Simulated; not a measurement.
# Cs2PtBr6: a trial structure relaxed

Where does Cs2PtBr6 go from the start given, structure listed in a database for this formula (Fm-3m, No. 225)?

Method: DFT PBE, scalar-relativistic, plane waves, PAW.

1 further run of the same task is left out (it didn't finish).

## (1) Starting point

It takes space group Fm-3m (No. 225, cubic). The conventional cell has a = 10.816 Å, b = 10.816 Å, c = 10.816 Å, α = 90.00°, β = 90.00°, γ = 90.00°. Cs (site symmetry -43m) is surrounded by 12 Br at 3.83 Å. Pt (site symmetry m-3m) has 6 Br at 2.50 Å in its first shell of neighbours. Br (site symmetry 4mm) is surrounded by 1 Pt at 2.50 Å.

As a file:

```
Cs Pt Br
1.0
     0.00000    5.40780    5.40780
     5.40780    0.00000    5.40780
     5.40780    5.40780    0.00000
Cs Pt Br
2 1 6
Direct
  0.75000 0.75000 0.75000
  0.25000 0.25000 0.25000
  0.00000 0.00000 0.00000
  0.76923 0.23077 0.76923
  0.23077 0.23077 0.76923
  0.76923 0.76923 0.23077
  0.23077 0.76923 0.23077
  0.23077 0.76923 0.76923
  0.76923 0.23077 0.23077
```

## (2) Probe: one point at the start

Input file input.yaml:

```yaml
crystal:
  lattice:
    - [0.0, 5.4077985629, 5.4077985629]
    - [5.4077985629, 0.0, 5.4077985629]
    - [5.4077985629, 5.4077985629, 0.0]
  atoms:
    - { symbol: Cs, position: [0.75, 0.75, 0.75] }
    - { symbol: Cs, position: [0.25, 0.25, 0.25] }
    - { symbol: Pt, position: [0.0, 0.0, 0.0] }
    - { symbol: Br, position: [0.76922886, 0.23077114, 0.76922886] }
    - { symbol: Br, position: [0.23077114, 0.23077114, 0.76922886] }
    - { symbol: Br, position: [0.76922886, 0.76922886, 0.23077114] }
    - { symbol: Br, position: [0.23077114, 0.76922886, 0.23077114] }
    - { symbol: Br, position: [0.23077114, 0.76922886, 0.76922886] }
    - { symbol: Br, position: [0.76922886, 0.23077114, 0.23077114] }
basis:
  ecutwfc: 420
kpoints:
  mp_grid: { grid: [4, 4, 4] }
hamiltonian:
  xc: pbe
scf:
  occupations: { method: gaussian, width: 0.1 }
  lower_state_search: "off"
output:
  forces: true
  stress: true
  eigenvalues: true
```

On the command line:

```
> dft run input.yaml --threads 1 --pin off --max-ram 2560MiB --backend cpu --events-out ev --progress --plain --runs-dir out
```

The log of the run (excerpt; [...] marks lines left out):

```text
Warning: RAYON_NUM_THREADS=1 ignored (pool sized by the plan → 1); use --threads N
[...]
Pseudopotentials: kind: paw
Pseudopotential: Cs, paw, valence charge 9, recommended cutoff 420 eV (normal), Cs.paw
Pseudopotential: Pt, paw, valence charge 18, recommended cutoff 420 eV (normal), Pt.paw
Pseudopotential: Br, paw, valence charge 7, recommended cutoff 420 eV (normal), Br.paw
Functional definition: PBE
[...]
Crystal: 9 atoms, lattice volume = 316.294 Å³
Basis set: ecut = 420 eV, 6183 PW (Γ), exchange–correlation on 108×108×108 points (8 copies of the dense FFT grid, shifted against one another)
Bands: 48, of which v1, the nominal top of the filled ones, is band 39 counted from 1 (38 counted from 0)
[...]
E sigma→0 (E₀):  -40573.219536 eV
Fermi energy:    3.742528 eV
[...]
--- Forces (eV/Å), atoms counted from 1 ---
  atom   1  Cs    -0.00000000     0.00000000     0.00000000
  atom   2  Cs    -0.00000000    -0.00000000     0.00000000
  atom   3  Pt     0.00000000    -0.00000000     0.00000000
  atom   4  Br     0.00000000    -0.11642467     0.00000000
  atom   5  Br     0.00000000    -0.00000000     0.11642467
  atom   6  Br     0.00000000    -0.00000000    -0.11642467
  atom   7  Br     0.00000000     0.11642467    -0.00000000
  atom   8  Br    -0.11642467    -0.00000000     0.00000000
[...]
--- Stress (GPa, compression-positive) ---
        0.926307       0.000000       0.000000
        0.000000       0.926307      -0.000000
       -0.000000      -0.000000       0.926307
  P = ⅓ Tr σ = 0.9263 GPa (9.263 kbar)
--- Band table (eV; the first three rows and the last of 8) ---
[...]
```

It took 7.6 s on 1 thread of Arm Neoverse V2, shared host; peak memory 0.56 GiB.

The probe gives pressure 0.9 GPa, largest force 0.12 eV/Å, gap on this mesh 1.36 eV. By this gap the next run takes a mesh of 6×6×6 and a smearing of 0.02 eV.

[end of part 1 of 3]
